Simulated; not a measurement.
# C4H11AlO: one molecule under many settings, part 2 of 2

Gaussian basis; the settings change from run to run.

**6. wB97M-V/aug-cc-pVDZ**

Set apart from the defaults: multiplicity 3.

The input, in.yaml:

```yaml
crystal:
  periodic: [false, false, false]
  atoms:
    - {symbol: C, position_ang: [-1.367473, 1.709975, -0.306574]}
    - {symbol: C, position_ang: [-0.722862, 0.806799, -1.360820]}
    - {symbol: Al, position_ang: [0.873661, -0.168494, -0.761106]}
    - {symbol: O, position_ang: [2.107583, -0.567288, -1.869286]}
    - {symbol: C, position_ang: [1.150304, -0.760079, 1.083589]}
    - {symbol: C, position_ang: [-0.021028, -1.537129, 1.692402]}
    - {symbol: H, position_ang: [-0.690488, 2.507758, 0.012394]}
    - {symbol: H, position_ang: [-2.278124, 2.192448, -0.674760]}
    - {symbol: H, position_ang: [-1.641627, 1.152200, 0.593071]}
    - {symbol: H, position_ang: [-0.475811, 1.388752, -2.256883]}
    - {symbol: H, position_ang: [-1.455706, 0.063176, -1.703844]}
    - {symbol: H, position_ang: [2.082155, -0.316930, -2.791019]}
    - {symbol: H, position_ang: [2.065665, -1.360169, 1.122213]}
    - {symbol: H, position_ang: [1.356374, 0.125115, 1.700115]}
    - {symbol: H, position_ang: [0.162438, -1.807586, 2.736797]}
    - {symbol: H, position_ang: [-0.950153, -0.960180, 1.671387]}
    - {symbol: H, position_ang: [-0.214009, -2.468871, 1.152620]}
basis:
  gaussian: {orbitals: aug-cc-pVDZ}
magnetization: {spin_polarized: true, initial_magnetization: 2}
hamiltonian: {xc: {name: wB97M-V}}
```

The run is started by

```sh
> dft run in.yaml --threads 4 --pin off --events-out ev --progress --plain --max-ram 11315MiB
```

The log of the run, shortened:

```text
Functional definition: wB97M-V
  name "wB97M-V"
  cite "Mardirossian & Head-Gordon, J. Chem. Phys. 144, 214110 (2016) doi:10.1063/1.4952647"
  cite "Becke, J. Chem. Phys. 107, 8554 (1997) doi:10.1063/1.475007"
  cite "Vydrov & Van Voorhis, J. Chem. Phys. 133, 244103 (2010) doi:10.1063/1.3521275"
  # Of w^i u^j: cxij and so on, Table III.
[...]
  gx(w, u) = 1 - cx + cx01*u + cx10*w
  gss(w, u) = css00 + css04*u^4 + css10*w + css20*w^2 + css43*w^4*u^3
  gos(w, u) = cos00 + cos10*w + (cos20 + cos21*u)*w^2 + (cos60 + cos61*u)*w^6
[...]
      + integral(e_c_pw_mod_opposite_spin*gos(b97_w_opposite, b97_u_opposite)) + vv10(b, c)
2148 factors; their error is unknown
1040 factors; integrals over basis functions are off by at most 2.4e-6 eV
[...]
mean field -12964.48141475 eV, -476.4359043511 hartree, gradient 1.6e-5 eV, S^2 2.008005; 6 other end points of the search recorded, 0 dependent functions left out
reference -12964.48152421 eV, -476.4359083735 hartree; 29, 27 occupied and 212, 214 virtual orbitals, 2148 factors
Total energy: -12964.48152421 eV, -476.4359083735 hartree
```

Wall time 2.2 min (4 threads of Arm Neoverse V2, shared host); peak memory 2.4 GiB.

⟨S²⟩ 2.008.

**7. wPBEh/def2-SVPD**

in.yaml, as its differences from that of step 6:

```diff
@@ -21,4 +21,4 @@
 basis:
-  gaussian: {orbitals: aug-cc-pVDZ}
-magnetization: {spin_polarized: true, initial_magnetization: 2}
-hamiltonian: {xc: {name: wB97M-V}}
+  gaussian: {orbitals: def2-SVPD}
+hamiltonian: {xc: {name: wPBEh}}
+output: {forces: true}
```

Launched as before.

The log of the run, shortened:

```text
Functional definition: wPBEh
  name "wPBEh"
  cite "Heyd, Scuseria & Ernzerhof, J. Chem. Phys. 118, 8207 (2003) doi:10.1063/1.1564060"
  cite "Krukau, Vydrov, Izmaylov & Scuseria, J. Chem. Phys. 125, 224106 (2006) doi:10.1063/1.2404663"
  cite "Heyd & Scuseria, J. Chem. Phys. 120, 7274 (2004) doi:10.1063/1.1668634"
  cite "Ernzerhof & Perdew, J. Chem. Phys. 109, 3313 (1998) doi:10.1063/1.476928"
  cite "Perdew, Burke & Ernzerhof, Phys. Rev. Lett. 77, 3865 (1996) doi:10.1103/PhysRevLett.77.3865"
  parent pbe
[...]
1810 factors; their error is unknown
258 factors; integrals over basis functions are off by at most 2.9e-7 eV
[...]
mean field -12957.31788823 eV, -476.1726496068 hartree, gradient 2.3e-5 eV, S^2 0.000000; 0 other end points of the search recorded, 0 dependent functions left out
[...]
Atom 7 at    -2.278124     2.192448    -0.674760 Å, force    -0.188831     0.095450    -0.071288 eV/Å
Atom 8 at    -1.641627     1.152200     0.593071 Å, force    -0.070159    -0.112256     0.188951 eV/Å
Atom 9 at    -0.475811     1.388752    -2.256883 Å, force     0.045431     0.118726    -0.196838 eV/Å
Atom 10 at    -1.455706     0.063176    -1.703844 Å, force    -0.150494    -0.151896    -0.077656 eV/Å
Atom 11 at     2.082155    -0.316930    -2.791019 Å, force     0.067972    -0.007365    -0.105726 eV/Å
Atom 12 at     2.065665    -1.360169     1.122213 Å, force     0.200890    -0.126043     0.009943 eV/Å
Atom 13 at     1.356374     0.125115     1.700115 Å, force     0.049683     0.183956     0.129352 eV/Å
Atom 14 at     0.162438    -1.807586     2.736797 Å, force     0.034279    -0.054788     0.221464 eV/Å
Atom 15 at    -0.950153    -0.960180     1.671387 Å, force    -0.197924     0.118888     0.008375 eV/Å
Atom 16 at    -0.214009    -2.468871     1.152620 Å, force    -0.046809    -0.196924    -0.103858 eV/Å
Dipole moment:    -0.201917     0.145892    -0.105963 e Å
```

Wall time 6 s (4 threads of Arm Neoverse V2, shared host); peak memory 0.75 GiB.

Largest force 0.578 eV/Å, dipole 1.30 D.

**8. PBE0/def2-SVP**

Set apart from the defaults: D3(BJ) with three-body dispersion.

in.yaml, as its differences from that of step 7:

```diff
@@ -21,4 +21,4 @@
 basis:
-  gaussian: {orbitals: def2-SVPD}
-hamiltonian: {xc: {name: wPBEh}}
+  gaussian: {orbitals: def2-SVP}
+hamiltonian: {xc: {name: PBE0}, dispersion: d3bjatm}
 output: {forces: true}
```

The command is unchanged.

The log of the run, shortened:

```text
Functional definition: PBE0
  name "PBE0"
  cite "Adamo & Barone, J. Chem. Phys. 110, 6158 (1999) doi:10.1063/1.478522"
  cite "Perdew, Burke & Ernzerhof, Phys. Rev. Lett. 77, 3865 (1996) doi:10.1103/PhysRevLett.77.3865"
  parent pbe
[...]
1443 factors; integrals over basis functions are off by at most 1.5e-3 eV
[...]
mean field -12955.81856860 eV, -476.1175506270 hartree, gradient 1.2e-5 eV, S^2 0.000000; 0 other end points of the search recorded, 0 dependent functions left out
[...]
reference -12955.81860139 eV, -476.1175518319 hartree; 28, 28 occupied and 115, 115 virtual orbitals, 1443 factors
Total energy: -12956.11671806 eV, -476.1285074173 hartree
Atom 0 at    -1.367473     1.709975    -0.306574 Å, force     0.128124    -0.175793    -0.216672 eV/Å
Atom 1 at    -0.722862     0.806799    -1.360820 Å, force     0.079172     0.071476     0.284618 eV/Å
[...]
Atom 7 at    -2.278124     2.192448    -0.674760 Å, force    -0.241125     0.133113    -0.082455 eV/Å
Atom 8 at    -1.641627     1.152200     0.593071 Å, force    -0.080858    -0.142104     0.247819 eV/Å
Atom 9 at    -0.475811     1.388752    -2.256883 Å, force     0.056873     0.142369    -0.245514 eV/Å
Atom 10 at    -1.455706     0.063176    -1.703844 Å, force    -0.168345    -0.201167    -0.091282 eV/Å
Atom 11 at     2.082155    -0.316930    -2.791019 Å, force     0.049948     0.021217    -0.193123 eV/Å
Atom 12 at     2.065665    -1.360169     1.122213 Å, force     0.248048    -0.145090    -0.002540 eV/Å
Atom 13 at     1.356374     0.125115     1.700115 Å, force     0.061039     0.236870     0.134856 eV/Å
Atom 14 at     0.162438    -1.807586     2.736797 Å, force     0.031660    -0.080836     0.278025 eV/Å
Atom 15 at    -0.950153    -0.960180     1.671387 Å, force    -0.258113     0.147602     0.003895 eV/Å
Atom 16 at    -0.214009    -2.468871     1.152620 Å, force    -0.060905    -0.249446    -0.136615 eV/Å
Dipole moment:    -0.170891     0.141775    -0.161816 e Å
```

It took 2.4 s on 4 threads of Arm Neoverse V2, shared host; peak memory 0.35 GiB.

Largest force 0.310 eV/Å, dipole 1.32 D.

**9. PBEsol/def2-mTZVPP**

This run has D3(BJ) dispersion.

in.yaml, as its differences from that of step 8:

```diff
@@ -21,4 +21,4 @@
 basis:
-  gaussian: {orbitals: def2-SVP}
-hamiltonian: {xc: {name: PBE0}, dispersion: d3bjatm}
+  gaussian: {orbitals: def2-mTZVPP}
+hamiltonian: {xc: {name: PBEsol}, dispersion: d3bj}
 output: {forces: true}
```

The command is unchanged.

The log of the run, shortened:

```text
Functional definition: PBEsol
  name "PBEsol"
  cite "Perdew et al., Phys. Rev. Lett. 100, 136406 (2008) doi:10.1103/PhysRevLett.100.136406"
  cite "Perdew, Burke & Ernzerhof, Phys. Rev. Lett. 77, 3865 (1996) doi:10.1103/PhysRevLett.77.3865"
  parent pbesol
[...]
1756 factors; their error is unknown
[...]
mean field -12923.96049689 eV, -474.9467880855 hartree, gradient 1.2e-5 eV, S^2 0.000000; 0 other end points of the search recorded, 0 dependent functions left out
[...]
reference -12923.96054488 eV, -474.9467898491 hartree; 28, 28 occupied and 149, 149 virtual orbitals, 1756 factors
Total energy: -12924.10492748 eV, -474.9520958120 hartree
Atom 0 at    -1.367473     1.709975    -0.306574 Å, force     0.151313    -0.170034    -0.173742 eV/Å
Atom 1 at    -0.722862     0.806799    -1.360820 Å, force     0.049487     0.049504     0.223500 eV/Å
[...]
Atom 7 at    -2.278124     2.192448    -0.674760 Å, force    -0.289804     0.152994    -0.112558 eV/Å
Atom 8 at    -1.641627     1.152200     0.593071 Å, force    -0.091089    -0.176439     0.301504 eV/Å
Atom 9 at    -0.475811     1.388752    -2.256883 Å, force     0.080637     0.165339    -0.285173 eV/Å
Atom 10 at    -1.455706     0.063176    -1.703844 Å, force    -0.219648    -0.222272    -0.116703 eV/Å
Atom 11 at     2.082155    -0.316930    -2.791019 Å, force    -0.021487     0.185138    -0.675587 eV/Å
Atom 12 at     2.065665    -1.360169     1.122213 Å, force     0.301749    -0.179578     0.010560 eV/Å
Atom 13 at     1.356374     0.125115     1.700115 Å, force     0.076330     0.270192     0.183359 eV/Å
Atom 14 at     0.162438    -1.807586     2.736797 Å, force     0.057192    -0.084489     0.330892 eV/Å
Atom 15 at    -0.950153    -0.960180     1.671387 Å, force    -0.308736     0.183393    -0.004124 eV/Å
Atom 16 at    -0.214009    -2.468871     1.152620 Å, force    -0.070139    -0.292554    -0.159009 eV/Å
Dipole moment:    -0.175434     0.129008    -0.114108 e Å
```

It took 2.3 s on 4 threads of Arm Neoverse V2, shared host.

Largest force 0.701 eV/Å, dipole 1.18 D.

**10. The runs in one table**

| level | charge | multiplicity | geometry | functions | energy (eV) | time |
| --- | --- | --- | --- | --- | --- | --- |
| wB97M-V/STO-3G | 0 | 1 | relaxed | 45 | -12813.424 | 4 s |
| wB97X/def2-SVPD | 0 | 1 | scaled | 215 | -12961.217 | 27 s |
| wB97X/aug-pcseg-2 | 0 | 1 | relaxed | 533 | -12974.670 | 35 s |
| wB97/def2-TZVP | 0 | 1 | relaxed, point charge | 258 | -12975.415 | 10 s |
| wB97M-V/aug-cc-pVDZ | 0 | 3 | relaxed | 241 | -12964.482 | 2.2 min |
| wPBEh/def2-SVPD | 0 | 1 | relaxed | 215 | -12957.318 | 6 s |
| PBE0/def2-SVP | 0 | 1 | relaxed | 143 | -12956.117 | 2.4 s |
| PBEsol/def2-mTZVPP | 0 | 1 | relaxed | 177 | -12924.105 | 2.3 s |

**11. Results**

The summary covers parts 1 to 2.

```
                                         quantity                         value
                                             runs                             8
                                         quickest     PBEsol/def2-mTZVPP, 2.3 s
                                          slowest  wB97M-V/aug-cc-pVDZ, 2.2 min
spread of total energies, same state and geometry                      161.2 eV
                  dipole, same state and geometry                1.18 to 1.32 D
```

**Reading.** Run time spans a factor of 56, from PBEsol/def2-mTZVPP to wB97M-V/aug-cc-pVDZ. The jobs differ in tasks and options as well as level. The totals spread over 161 eV; they can't be compared across methods or bases. At the PBE0-D4/def2-TZVP geometry and in the same state, the sound runs without point charges leave forces up to 4.46 eV/Å (wB97M-V/STO-3G). At that geometry and state the dipole changes by 12 % between the lowest and highest value.
